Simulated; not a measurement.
# WNH (triplet): one geometry, many settings at a displaced geometry (v1), part 2 of 2

Gaussian basis; the settings change from run to run.

## (5) BCCD on UHF/def2-SVP

Contents of in.yaml:

```yaml
crystal:
  periodic: [false, false, false]
  atoms:
    - {symbol: W, position_ang: [-0.015433, -0.009008, -1.442660]}
    - {symbol: N, position_ang: [-0.016266, -0.025151, 0.238587]}
    - {symbol: H, position_ang: [0.031698, 0.034159, 1.204073]}
basis:
  gaussian: {orbitals: def2-SVP}
magnetization: {spin_polarized: true, initial_magnetization: 2}
correlation: {method: bccd, electrons: outside_noble_gas}
output: {forces: true}
```

On the command line:

```sh
$ dft run in.yaml --threads 1 --pin off --events-out ev --progress --plain --max-ram 2393MiB
```

Standard output:

```text
Functional definition: HF
  name "HF"
  cite "Fock, Z. Phys. 61, 126 (1930) doi:10.1007/BF01340294"
  parent pbe
  exchange = exact_x
  correlation = 0
512 factors; integrals over basis functions are off by at most 9.5e-4 eV
mean field evaluation 1: about -3296.4232 eV, gradient 2.8e1 eV
mean field evaluation 2: about -3296.4297 eV, gradient 2.8e1 eV
mean field evaluation 4: about -3300.0143 eV, gradient 3.2e0 eV
mean field evaluation 8: about -3300.5656 eV, gradient 8.8e-1 eV
mean field evaluation 16: about -3300.6058 eV, gradient 2.7e-6 eV
mean field evaluation 32: about -3298.9034 eV, gradient 9.4e-1 eV
mean field evaluation 64: about -3300.6049 eV, gradient 1.5e-1 eV
mean field evaluation 96: about -3298.7371 eV, gradient 1.9e-1 eV
mean field evaluation 128: about -3298.8359 eV, gradient 1.6e0 eV
mean field evaluation 160: about -3298.7400 eV, gradient 3.4e-1 eV
mean field -3300.60581218 eV, -121.2950263666 hartree, gradient 3.1e-6 eV, S^2 2.730374; 8 other end points of the search recorded, 0 dependent functions left out
determinant -3300.60581218 eV, -121.2950263666 hartree, with singles and doubles -3308.89204665 eV, -121.5995398668 hartree
determinant -3298.72550466 eV, -121.2259263398 hartree, with singles and doubles -3307.09283037 eV, -121.5334198882 hartree
5 core orbitals not correlated: weight in the atoms' cores, before any rotation towards them, 0.983 or more for the frozen orbitals, at most 0.009 for the correlated occupied ones
reference -3300.60581218 eV, -121.2950263666 hartree; 7, 5 occupied and 39, 41 virtual orbitals, 512 factors
second order -7.78838557 eV of doubles, -0.00000000 eV of singles
cycle   1  -8.15500975 eV  change    1.3e-1 eV  update   4.1e-2
cycle   2  -8.24823658 eV  change   -9.3e-2 eV  update   1.6e-2
cycle   3  -8.21940403 eV  change    2.9e-2 eV  update   1.1e-2
cycle   4  -8.22277643 eV  change   -3.4e-3 eV  update   8.6e-3
cycle   5  -8.21804994 eV  change    4.7e-3 eV  update   5.8e-3
cycle   6  -8.22015654 eV  change   -2.1e-3 eV  update   3.4e-3
cycle   7  -8.21993104 eV  change    2.3e-4 eV  update   1.8e-3
cycle   8  -8.22165212 eV  change   -1.7e-3 eV  update   1.1e-3
cycle   9  -8.22186827 eV  change   -2.2e-4 eV  update   6.9e-4
cycle  10  -8.22196719 eV  change   -9.9e-5 eV  update   3.4e-4
cycle  11  -8.22220172 eV  change   -2.3e-4 eV  update   1.6e-4
cycle  12  -8.22206401 eV  change    1.4e-4 eV  update   9.1e-5
cycle  13  -8.22212927 eV  change   -6.5e-5 eV  update   5.8e-5
cycle  14  -8.22207900 eV  change    5.0e-5 eV  update   4.0e-5
cycle  15  -8.22209106 eV  change   -1.2e-5 eV  update   2.9e-5
cycle  16  -8.22210188 eV  change   -1.1e-5 eV  update   2.0e-5
cycle  17  -8.22210765 eV  change   -5.8e-6 eV  update   1.2e-5
cycle  18  -8.22210761 eV  change    4.5e-8 eV  update   6.5e-6
cycle  19  -8.22210700 eV  change    6.1e-7 eV  update   3.5e-6
cycle  20  -8.22210546 eV  change    1.5e-6 eV  update   1.8e-6
cycle  21  -8.22210445 eV  change    1.0e-6 eV  update   1.0e-6
cycle  22  -8.22210462 eV  change   -1.7e-7 eV  update   7.0e-7
cycle  23  -8.22210402 eV  change    6.0e-7 eV  update   4.0e-7
cycle  24  -8.22210405 eV  change   -2.9e-8 eV  update   2.3e-7
WARN: the results are in doubt because among natural orbitals full CI differs from the method by -0.156 eV
the calculation of the forces begins
Total energy: -3308.82791623 eV, -121.5971831173 hartree
Atom 0 at    -0.015433    -0.009008    -1.442660 Å, force    -0.036116    -0.035245    -1.784814 eV/Å
Atom 1 at    -0.016266    -0.025151     0.238587 Å, force    -0.027314    -0.031647    -0.788951 eV/Å
Atom 2 at     0.031698     0.034159     1.204073 Å, force     0.063430     0.066892     2.573765 eV/Å
Dipole moment:     0.013661     0.018099     0.139400 e Å
In doubt: among natural orbitals full CI differs from the method by -0.156 eV
```

Run time: 14 s. Hardware: 1 thread of Arm Neoverse V1, shared host.

From the report: ⟨S²⟩ of the determinant 2.730 (pure triplet: 2.00); correlation -8.2221 eV; largest double amplitude 0.08. Mind the lines of doubt at the end of the log.

## (6) CCSD/def2-SVP

Edit in.yaml of step 5 so:

```diff
@@ -8,4 +8,6 @@
   gaussian: {orbitals: def2-SVP}
-magnetization: {spin_polarized: true, initial_magnetization: 2}
-correlation: {method: bccd, electrons: outside_noble_gas}
+magnetization: {spin_polarized: false, initial_magnetization: 2}
+hamiltonian: {xc: {name: PBE0}}
+correlation: {method: ccsd, electrons: outside_noble_gas}
+accuracy: high
 output: {forces: true}
```

Same command.

Standard output:

```text
Functional definition: PBE0
  name "PBE0"
  cite "Adamo & Barone, J. Chem. Phys. 110, 6158 (1999) doi:10.1063/1.478522"
  cite "Perdew, Burke & Ernzerhof, Phys. Rev. Lett. 77, 3865 (1996) doi:10.1103/PhysRevLett.77.3865"
  parent pbe
  parameter a = 0.25
  parameter kappa = 0.804
  parameter beta = 0.06672455060314922
  exchange = (1 - a)*pbe_x(kappa = kappa, mu = beta*pi^2/3) + a*exact_x
  correlation = pbe_c(beta = beta)
1033 factors; integrals over basis functions are off by at most 2.8e-9 eV
mean field evaluation 1: about -3317.9291 eV, gradient 6.1e1 eV
mean field evaluation 2: about -3318.0170 eV, gradient 6.1e1 eV
mean field evaluation 4: about -3324.2024 eV, gradient 2.0e1 eV
mean field evaluation 8: about -3325.4537 eV, gradient 5.3e-1 eV
mean field evaluation 16: about -3325.4619 eV, gradient 2.5e-4 eV
mean field evaluation 32: about -3325.4619 eV, gradient 1.9e-8 eV
mean field evaluation 64: about -3290.7720 eV, gradient 5.1e1 eV
mean field -3325.46187965 eV, -122.2084699980 hartree, gradient 1.9e-8 eV, S^2 2.000000; 4 other end points of the search recorded, 0 dependent functions left out
mean field evaluation 96: about -3300.6059 eV, gradient 2.1e-4 eV
unrestricted determinant -3300.60589919 eV, -121.2950295643 hartree, S^2 2.7304
5 core orbitals not correlated: weight in the atoms' cores, before any rotation towards them, 0.985 or more for the frozen orbitals, at most 0.008 for the correlated occupied ones
reference -3299.51101627 eV, -121.2547933592 hartree; 7, 5 occupied and 39, 41 virtual orbitals, 1033 factors
second order -9.62891677 eV of doubles, -0.41285753 eV of singles
cycle   1  -8.24428830 eV  change     1.7e0 eV  update   2.3e-1
cycle   2  -9.04074545 eV  change   -8.0e-1 eV  update   1.4e-1
cycle   3  -9.18212175 eV  change   -1.4e-1 eV  update   3.7e-2
cycle   4  -9.21111777 eV  change   -2.9e-2 eV  update   2.1e-2
cycle   5  -9.23524735 eV  change   -2.4e-2 eV  update   1.0e-2
cycle   6  -9.23311189 eV  change    2.1e-3 eV  update   4.1e-3
cycle   7  -9.23071811 eV  change    2.4e-3 eV  update   2.2e-3
cycle   8  -9.23362896 eV  change   -2.9e-3 eV  update   1.2e-3
cycle   9  -9.23290908 eV  change    7.2e-4 eV  update   7.9e-4
cycle  10  -9.23262630 eV  change    2.8e-4 eV  update   5.0e-4
cycle  11  -9.23292226 eV  change   -3.0e-4 eV  update   3.2e-4
cycle  12  -9.23310088 eV  change   -1.8e-4 eV  update   1.9e-4
cycle  13  -9.23301494 eV  change    8.6e-5 eV  update   8.4e-5
cycle  14  -9.23311848 eV  change   -1.0e-4 eV  update   3.5e-5
cycle  15  -9.23307597 eV  change    4.3e-5 eV  update   1.8e-5
cycle  16  -9.23308106 eV  change   -5.1e-6 eV  update   9.3e-6
cycle  17  -9.23308629 eV  change   -5.2e-6 eV  update   6.6e-6
cycle  18  -9.23308012 eV  change    6.2e-6 eV  update   4.8e-6
cycle  19  -9.23308287 eV  change   -2.7e-6 eV  update   2.7e-6
cycle  20  -9.23308150 eV  change    1.4e-6 eV  update   1.8e-6
cycle  21  -9.23308068 eV  change    8.1e-7 eV  update   9.3e-7
cycle  22  -9.23308116 eV  change   -4.8e-7 eV  update   5.1e-7
cycle  23  -9.23308136 eV  change   -1.9e-7 eV  update   3.2e-7
cycle  24  -9.23308111 eV  change    2.5e-7 eV  update   2.0e-7
cycle  25  -9.23308118 eV  change   -7.2e-8 eV  update   1.3e-7
cycle  26  -9.23308109 eV  change    9.2e-8 eV  update   8.7e-8
cycle  27  -9.23308063 eV  change    4.6e-7 eV  update   1.9e-7
cycle  28  -9.23308070 eV  change   -7.3e-8 eV  update   9.1e-8
cycle  29  -9.23308058 eV  change    1.2e-7 eV  update   5.0e-8
cycle  30  -9.23308062 eV  change   -3.3e-8 eV  update   3.0e-8
cycle  31  -9.23308060 eV  change    1.2e-8 eV  update   1.7e-8
cycle  32  -9.23308060 eV  change  -1.9e-10 eV  update   1.1e-8
cycle  33  -9.23308061 eV  change   -4.7e-9 eV  update   6.9e-9
cycle  34  -9.23308061 eV  change   6.0e-10 eV  update   4.2e-9
cycle  35  -9.23308061 eV  change   -1.8e-9 eV  update   2.4e-9
cycle  36  -9.23308061 eV  change   4.2e-10 eV  update   1.4e-9
the calculation of the forces begins
Total energy: -3308.74409688 eV, -121.5941028132 hartree
Atom 0 at    -0.015433    -0.009008    -1.442660 Å, force    -0.035883    -0.035543    -1.714124 eV/Å
Atom 1 at    -0.016266    -0.025151     0.238587 Å, force    -0.027891    -0.031857    -0.857138 eV/Å
Atom 2 at     0.031698     0.034159     1.204073 Å, force     0.063774     0.067400     2.571262 eV/Å
Dipole moment:     0.013700     0.018319     0.120853 e Å
```

Wall time 39 s (1 thread of Arm Neoverse V1, shared host); peak memory 0.29 GiB.

From the report: correlation -9.2331 eV; T1 0.047; largest double amplitude 0.09. The orbitals are Kohn-Sham ones, so correlation energy and T1 don't compare with those on Hartree-Fock orbitals.

## (7) All runs side by side

 † marks a result that the program doubts.

```
                              level         correlated  functions  energy (eV)    time
                 HF (ROHF)/def2-SVP                            51   -3299.9390  0.36 s
           BCCD(T) on ROHF/def2-SVP  outside noble gas         51   -3309.3673    23 s
CCSD/def2-mTZVP (on PBE orbitals) †  outside noble gas         58   -3309.4859    16 s
             BCCD on UHF/def2-SVP †  outside noble gas         51   -3308.8279    14 s
   CCSD/def2-SVP (on PBE0 orbitals)  outside noble gas         51   -3308.7441    39 s
```

## (8) Outcome

What follows sums up all 2 parts.

| quantity | value |
| --- | --- |
| runs | 5 |
| quickest | HF (ROHF)/def2-SVP, 0.36 s |
| slowest | CCSD/def2-SVP (on PBE0 orbitals), 39 s |

In words: Total energies in different bases, with other cores or another treatment of relativity can't be set against each other. CCSD/def2-SVP (on PBE0 orbitals) took 108 times as long as HF (ROHF)/def2-SVP; the jobs differ in more than the method.
